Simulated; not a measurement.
# C₂H₈BNSi: Born-Oppenheimer dynamics

Aim: follow C₂H₈BNSi for 30 steps with a Nosé-Hoover thermostat (1000 K) and see how far bonds stretch and how energy moves between motion and potential.

The runs use an electronic-structure code, Gaussian basis; BLYP/6-31G*.

## (1) The relaxed structure

An earlier PBE0-D4 in a triple-zeta def2 set relaxation fixed the geometry.

SMILES `CN1BC1[SiH3]`, 13 atoms, charge 0, spin multiplicity 1.

Atoms are counted from 1 here; the program's logs count them from 0.

Bond lengths: C1–N2 1.421 Å, C1–H6 1.095 Å, C1–H7 1.091 Å, C1–H8 1.095 Å, N2–B3 1.336 Å, N2–C4 1.482 Å, B3–C4 1.575 Å, B3–H9 1.183 Å, C4–Si5 1.864 Å, C4–H10 1.096 Å, Si5–H11 1.493 Å, Si5–H12 1.489 Å, Si5–H13 1.490 Å. Angles: N2–C1–H6 110.9°, N2–C1–H7 109.6°, N2–C1–H8 110.8°, H6–C1–H7 108.8°, H6–C1–H8 107.9°, H7–C1–H8 108.8°, C1–N2–B3 159.0°, C1–N2–C4 133.2°, B3–N2–C4 67.7°, N2–B3–C4 60.6°, N2–B3–H9 145.7°, C4–B3–H9 153.7°, N2–C4–B3 51.7°, N2–C4–Si5 119.6°, N2–C4–H10 114.5°, B3–C4–Si5 122.5°, B3–C4–H10 117.6°, Si5–C4–H10 115.5° and more.

## (2) The run

Contents of in.yaml:

```yaml
crystal:
  periodic: [false, false, false]
  atoms:
    - {symbol: C, position_ang: [-1.460108, 0.209875, 1.250991]}
    - {symbol: N, position_ang: [-0.477462, 0.751223, 0.379267]}
    - {symbol: B, position_ang: [0.440814, 1.598886, -0.092116]}
    - {symbol: C, position_ang: [0.130650, 0.273695, -0.885584]}
    - {symbol: Si, position_ang: [1.270652, -1.200634, -0.858786]}
    - {symbol: H, position_ang: [-1.150693, -0.771178, 1.626616]}
    - {symbol: H, position_ang: [-1.606784, 0.880264, 2.099573]}
    - {symbol: H, position_ang: [-2.415562, 0.084816, 0.730901]}
    - {symbol: H, position_ang: [1.002175, 2.626207, 0.078301]}
    - {symbol: H, position_ang: [-0.523547, 0.348114, -1.761325]}
    - {symbol: H, position_ang: [0.549237, -2.501041, -0.729657]}
    - {symbol: H, position_ang: [2.058196, -1.250581, -2.121012]}
    - {symbol: H, position_ang: [2.202830, -1.084447, 0.297631]}
basis:
  gaussian: {orbitals: "6-31G*"}
hamiltonian: {xc: {name: BLYP}}
md: {timestep: 2 fs, n_steps: 30, ensemble: nvt_nose_hoover, temperature: 1000, initial_velocities: maxwell_boltzmann, seed: 31}
```

Command:

```bash
dft run in.yaml --threads 4 --pin off --events-out ev --progress --plain --max-ram 10444MiB
```

The program printed (excerpt; [...] marks lines left out):

```text
Functional definition: BLYP
  name "BLYP"
  cite "Becke, Phys. Rev. A 38, 3098 (1988) doi:10.1103/PhysRevA.38.3098"
  cite "Lee, Yang & Parr, Phys. Rev. B 37, 785 (1988) doi:10.1103/PhysRevB.37.785"
[...]
1213 factors; their error is unknown
[...]
mean field -12244.21685968 eV, -449.9666701648 hartree, gradient 5.9e-5 eV, S^2 0.000000; 0 other end points of the search recorded, 0 dependent functions left out
[...]
reference -12244.21720335 eV, -449.9666827947 hartree; 23, 23 occupied and 72, 72 virtual orbitals, 1213 factors
md step     0: t =     0.00 fs  T =  1000.0 K  F+E_penalty+E_count = -12244.21685968 eV  E_kin = 1.421860 eV  conserved = -12242.79499969 eV  (29 SCF iters)
[...]
md step     7: t =    14.00 fs  T =   602.9 K  F+E_penalty+E_count = -12243.57111873 eV  E_kin = 0.857217 eV  conserved = -12242.71969099 eV  (30 SCF iters)
[...]
md step    14: t =    28.00 fs  T =   380.2 K  F+E_penalty+E_count = -12243.22478257 eV  E_kin = 0.540577 eV  conserved = -12242.71014127 eV  (32 SCF iters)
[...]
md step    21: t =    42.00 fs  T =   420.6 K  F+E_penalty+E_count = -12243.25209485 eV  E_kin = 0.598053 eV  conserved = -12242.70896451 eV  (32 SCF iters)
[...]
md step    28: t =    56.00 fs  T =   587.5 K  F+E_penalty+E_count = -12243.44701005 eV  E_kin = 0.835357 eV  conserved = -12242.71178758 eV  (30 SCF iters)
[...]
md step    29: t =    58.00 fs  T =   659.2 K  F+E_penalty+E_count = -12243.57028621 eV  E_kin = 0.937283 eV  conserved = -12242.74322387 eV  (30 SCF iters)
[...]
md step    30: t =    60.00 fs  T =   593.6 K  F+E_penalty+E_count = -12243.45022967 eV  E_kin = 0.844028 eV  conserved = -12242.72683671 eV  (30 SCF iters)
Total energy: -12243.45058881 eV, -449.9385102300 hartree
Atom 0 at    -1.714362     0.519543     1.324380 Å, force     0.290379    -1.436519     1.557667 eV/Å
Atom 1 at    -0.527286     0.729122     0.514644 Å, force    -0.700633    -1.408805     1.655695 eV/Å
Atom 2 at     0.340736     1.541011    -0.047084 Å, force     1.111724     0.599956    -0.805819 eV/Å
Atom 3 at     0.181631     0.114523    -0.726015 Å, force    -1.646597     1.041605    -0.733921 eV/Å
Atom 4 at     1.448968    -1.268034    -1.031848 Å, force    -1.121616     0.482491     0.322187 eV/Å
Atom 5 at    -1.570494    -0.313601     2.164637 Å, force    -0.236684     0.645491    -1.958170 eV/Å
Atom 6 at    -1.786762     1.378310     2.067335 Å, force    -0.615414    -0.120027    -1.414040 eV/Å
Atom 7 at    -2.600990     0.253213     0.621947 Å, force     0.870277     0.638874     1.416672 eV/Å
Atom 8 at     0.766911     2.615784    -0.010776 Å, force     0.383476     0.879278     0.015670 eV/Å
Atom 9 at    -0.641910     0.217965    -1.496417 Å, force     1.024797    -0.614447    -0.278870 eV/Å
Atom 10 at     0.647152    -2.516453    -1.025282 Å, force     0.278567    -0.564564     0.075295 eV/Å
Atom 11 at     2.004503    -1.099336    -2.407241 Å, force     0.083698     0.086785    -0.018081 eV/Å
Atom 12 at     2.516902    -1.191297    -0.011256 Å, force     0.278026    -0.230119     0.165715 eV/Å
Dipole moment:    -0.249821     0.022352     0.170590 e Å
```

Run time: 27 s. Hardware: 4 threads of Arm Neoverse V2, shared host.

## (3) The trajectory

Every 2 steps, with energies from the start:

```
time (fs)  T (K)  potential (meV)  conserved (meV)  C4–Si5 (Å)
      0.0   1000              0.0             0.00       1.864
      4.0    557            688.3            58.21       1.796
      8.0    374            984.7            93.81       1.775
     12.0    684            491.8            38.71       1.810
     16.0    539            721.1            57.63       1.880
     20.0    618            630.4            75.23       1.948
     24.0    673            562.1            77.58       1.995
     28.0    380            992.1            84.86       2.030
     32.0    516            790.1            69.38       2.049
     36.0    563            723.8            60.43       2.043
     40.0    346           1066.2            84.99       2.020
     44.0    553            743.0            46.39       1.982
     48.0    454            918.1            68.52       1.935
     52.0    402           1014.2            79.31       1.899
     56.0    588            769.9            83.21       1.886
     60.0    594            766.6            68.16       1.900
```

Positions (Å) and forces (eV/Å) at 60.0 fs:

```xyz
13

C    -1.714    0.520    1.324    0.290   -1.437    1.558
N    -0.527    0.729    0.515   -0.701   -1.409    1.656
B     0.341    1.541   -0.047    1.112    0.600   -0.806
C     0.182    0.115   -0.726   -1.647    1.042   -0.734
Si    1.449   -1.268   -1.032   -1.122    0.482    0.322
H    -1.570   -0.314    2.165   -0.237    0.645   -1.958
H    -1.787    1.378    2.067   -0.615   -0.120   -1.414
H    -2.601    0.253    0.622    0.870    0.639    1.417
H     0.767    2.616   -0.011    0.383    0.879    0.016
H    -0.642    0.218   -1.496    1.025   -0.614   -0.279
H     0.647   -2.516   -1.025    0.279   -0.565    0.075
H     2.005   -1.099   -2.407    0.084    0.087   -0.018
H     2.517   -1.191   -0.011    0.278   -0.230    0.166
```

## (4) Results

```
                              quantity                          value
                                length             30 steps of 2.0 fs
     temperature, first and last frame                    1000, 594 K
              temperature, second half  mean 496 K, from 322 to 659 K
                swing of the potential                       1148 meV
largest change of the conserved energy                     104.24 meV
                       range of C4–Si5               1.775 to 2.049 Å
```

The temperature starts at 1000 K and ranges from 322 to 1000 K; in so small a system it swings widely. The conserved energy moves by 104.24 meV, 9.1 % of the potential's swing: the step is long for the fastest motion. C4–Si5 swings most, by 0.27 Å; no bond breaks. A run of 60 fs gives no averages.
